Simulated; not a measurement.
# Bi2Te2Se: properties at the relaxed cell, part 4 of 4

Aim: for Bi2Te2Se, repeat the electronic structure at other levels of theory.

DFT PBE, scalar-relativistic, plane waves, PAW. Steps at another level of theory say so in their titles or inputs.

### Step 6. Band edges anywhere in the zone (PBE with spin-orbit coupling)

input.yaml reads:

```yaml
crystal:
  lattice:
    - [2.1753428937, 1.2559348053, 10.6210745054]
    - [-2.1753428937, 1.2559348053, 10.6210745054]
    - [0.0, -2.5118696106, 10.6210745054]
  atoms:
    - { symbol: Bi, position: [0.608144529, 0.608144529, 0.608144529] }
    - { symbol: Bi, position: [0.391855471, 0.391855471, 0.391855471] }
    - { symbol: Te, position: [0.2194160315, 0.2194160315, 0.2194160315] }
    - { symbol: Te, position: [0.7805839685, 0.7805839685, 0.7805839685] }
    - { symbol: Se, position: [0.0, 0.0, 0.0] }
basis:
  ecutwfc: 420
kpoints:
  mp_grid: { grid: [9, 9, 9] }
  band_path: { path: [VBM, CBM], npoints: 2 }
hamiltonian:
  xc: pbe
scf:
  occupations: { method: gaussian, width: 0.02 }
output:
  forces: false
  stress: false
  eigenvalues: true
magnetization:
  noncollinear: true
  spin_orbit: true
checkpoint:
  read: start.run
  write: ck
  compress: false
  write_wavefunctions: false
  write_every: 100000
```

The run is started by

```
dft run input.yaml --threads 4 --pin off --max-ram 10240MiB --backend cpu --events-out ev --progress --plain --runs-dir out
```

The log of the run (excerpt; [...] marks lines left out):

```text
Warning: checkpoint.read: basis.xc_grid differs: saved 2, current 1 (points along each axis for each point of the dense box; where the key is left out runs that use forces, runs that use the stress, dielectric runs by a finite field, finite-displacement phonons, runs of [...]
Warning: checkpoint.read: basis.fft_grid_basis: the saved state records [[1, -1, 0], [0, 1, 0], [0, -1, 1]]; without it this run's FFT boxes would lie on [[1, 0, -1], [0, 1, -1], [0, 0, 1]]; this run lays them on the saved basis, on which the saved density and orbitals are stored
Warning: RAYON_NUM_THREADS=4 ignored (pool sized by the plan → 4); use --threads N
[...]
Pseudopotentials: kind: paw_fr
[...]
NSCF: frozen V_eff on 5 k-points
NSCF: frozen V_eff on 4 k-points
NSCF: frozen V_eff on 8 k-points
NSCF: frozen V_eff on 2 k-points
NSCF: frozen V_eff on 2 k-points
NSCF: frozen V_eff on 3 k-points
SCF converged after 3 iterations
Magnetization: |M| = 0.0000 μB,  M = (+0.0000, +0.0000, +0.0000) μB
Absolute magnetization: 0.0000 μB (∫|m|)
  site 0: m = (+0.0000, +0.0000, +0.0000) μB, |m| = 0.0000 μB  (R = 1.27 Å)
  site 1: m = (+0.0000, +0.0000, +0.0000) μB, |m| = 0.0000 μB  (R = 1.27 Å)
  site 2: m = (+0.0000, +0.0000, +0.0000) μB, |m| = 0.0000 μB  (R = 1.27 Å)
  site 3: m = (+0.0000, +0.0000, +0.0000) μB, |m| = 0.0000 μB  (R = 1.27 Å)
  site 4: m = (+0.0000, +0.0000, +0.0000) μB, |m| = 0.0000 μB  (R = 1.29 Å)
Free energy (F): -44312.596554 eV
[...]
E sigma→0 (E₀):  -44312.596554 eV
Fermi energy:    7.776111 eV
[...]
--- Band table (eV; the first three rows and the last of 85) ---
[...]
```

Wall time 3.8 min (4 threads of Intel Xeon Platinum 8559C (Emerald Rapids), shared host); peak memory 2.5 GiB.

### Step 7. Eigenvalues a small step from each edge (PBE with spin-orbit coupling)

input.yaml: that of step 6 with these lines changed.

```diff
@@ -15,3 +15,2 @@
   mp_grid: { grid: [9, 9, 9] }
-  band_path: { path: [VBM, CBM], npoints: 2 }
 hamiltonian:
@@ -24,2 +23,35 @@
   eigenvalues: true
+  eigenstates:
+    kpoints:
+      - [0.255208, 0.338542, 0.338542]
+      - [0.262132331, 0.331617669, 0.338542]
+      - [0.248283669, 0.345466331, 0.338542]
+      - [0.259205765, 0.342539765, 0.330546471]
+      - [0.251210235, 0.334544235, 0.346537529]
+      - [0.28901593, 0.37234993, 0.37234993]
+      - [0.22140007, 0.30473407, 0.30473407]
+      - [0.262931088, 0.336472605, 0.332888307]
+      - [0.247484912, 0.340611395, 0.344195693]
+      - [0.284010058, 0.357551575, 0.362447817]
+      - [0.226405942, 0.319532425, 0.314636183]
+      - [0.281940663, 0.365274663, 0.356794124]
+      - [0.228475337, 0.311809337, 0.320289876]
+      - [0.281032893, 0.356371363, 0.353444797]
+      - [0.229383107, 0.320712637, 0.323639203]
+      - [0.0, 0.0, 0.0]
+      - [0.006924331, -0.006924331, 0.0]
+      - [-0.006924331, 0.006924331, 0.0]
+      - [0.003997765, 0.003997765, -0.007995529]
+      - [-0.003997765, -0.003997765, 0.007995529]
+      - [0.03380793, 0.03380793, 0.03380793]
+      - [-0.03380793, -0.03380793, -0.03380793]
+      - [0.007723088, -0.002069395, -0.005653693]
+      - [-0.007723088, 0.002069395, 0.005653693]
+      - [0.028802058, 0.019009575, 0.023905817]
+      - [-0.028802058, -0.019009575, -0.023905817]
+      - [0.026732663, 0.026732663, 0.018252124]
+      - [-0.026732663, -0.026732663, -0.018252124]
+      - [0.025824893, 0.017829363, 0.014902797]
+      - [-0.025824893, -0.017829363, -0.014902797]
+    e_range: [-1.636728, 1.636728]
 magnetization:
```

The run is started by

```
dft run input.yaml --threads 4 --pin off --max-ram 10240MiB --backend cpu --events-out ev --progress --plain --runs-dir out
```

The log of the run (excerpt; [...] marks lines left out):

```text
[...]
NSCF: frozen V_eff on 30 k-points
SCF converged after 3 iterations
Magnetization: |M| = 0.0000 μB,  M = (+0.0000, +0.0000, +0.0000) μB
Absolute magnetization: 0.0000 μB (∫|m|)
  site 0: m = (+0.0000, +0.0000, +0.0000) μB, |m| = 0.0000 μB  (R = 1.27 Å)
  site 1: m = (+0.0000, +0.0000, +0.0000) μB, |m| = 0.0000 μB  (R = 1.27 Å)
  site 2: m = (+0.0000, +0.0000, +0.0000) μB, |m| = 0.0000 μB  (R = 1.27 Å)
  site 3: m = (+0.0000, +0.0000, +0.0000) μB, |m| = 0.0000 μB  (R = 1.27 Å)
  site 4: m = (+0.0000, +0.0000, +0.0000) μB, |m| = 0.0000 μB  (R = 1.29 Å)
Free energy (F): -44312.596554 eV
[...]
E sigma→0 (E₀):  -44312.596554 eV
Fermi energy:    7.776111 eV
[...]
--- Band table (eV; the first three rows and the last of 85) ---
[...]
```

Wall time 52 s (4 threads of Intel Xeon Platinum 8559C (Emerald Rapids), shared host); peak memory 2.5 GiB.

The search puts the valence top at k = (0.255, 0.339, 0.339) and the conduction bottom at (0.000, 0.000, 0.000), 0.14 eV apart.

Curvature masses (electron masses; step 0.02 1/Å; n/a where the band is flat or the point is no extremum):

```tsv
carrier	band	x	y	z	[110]	[101]	[011]	[111]
hole	78 spinor	0.20	0.13	0.48	0.24	0.17	0.16	0.17
hole	77 spinor	0.20	0.13	0.48	0.24	0.17	0.16	0.17
electron	79 spinor	0.11	0.11	11.41	0.11	0.22	0.23	0.17
electron	80 spinor	0.11	0.11	11.41	0.11	0.22	0.23	0.17
```

### Step 8. Comparison of the levels of theory

```tsv
level	gap (eV)	pressure (GPa)	CPU time	against the first
PBE	0.46	0.0	1.9 min	× 1
r2SCAN	0.72	-0.8	3.2 min	× 1.7
PBE with spin-orbit coupling	0.14	0.5	5.7 min	× 3
```

All at the geometry relaxed with the first. The spin-orbit run may use another mesh or path, so its gap and time are not quite like for like.

### Step 9. What came out

This closing draws on all 4 parts.

| quantity | value |
| --- | --- |
| gap (r2SCAN) | 0.72 eV, direct on the path |
| Bader charges (r2SCAN) | Bi +0.89, Te -0.45, Se -0.89 e |
| gap over the zone (r2SCAN) | 0.72 eV, direct |
| valence top, conduction bottom (fractional k) (r2SCAN) | (0.000, 0.000, 0.000), (0.000, 0.000, 0.000) |
| hole masses (r2SCAN) | 0.27 to 0.44 m0 along the directions sampled |
| electron masses (r2SCAN) | 0.09 to 0.32 m0 along the directions sampled |
| gap (PBE with spin-orbit coupling) | 0.14 eV |
| gap over the zone (PBE with spin-orbit coupling) | 0.14 eV, indirect |
| valence top, conduction bottom (fractional k) (PBE with spin-orbit coupling) | (0.255, 0.339, 0.339), (0.000, 0.000, 0.000) |
| hole masses (PBE with spin-orbit coupling) | 0.13 to 0.48 m0 along the directions sampled |
| electron masses (PBE with spin-orbit coupling) | 0.11 to 11.41 m0 along the directions sampled |

In words: The gap runs from 0.14 eV with PBE with spin-orbit coupling to 0.72 eV with r2SCAN. Spin-orbit coupling moves it by -0.32 eV. At this fixed cell r2SCAN gives -0.8 GPa, so it would relax to a smaller volume. PBE with spin-orbit coupling cost 3 times the CPU time of PBE on a shared host. Only the runs so marked include spin-orbit coupling; the others lack it, which matters for elements this heavy.
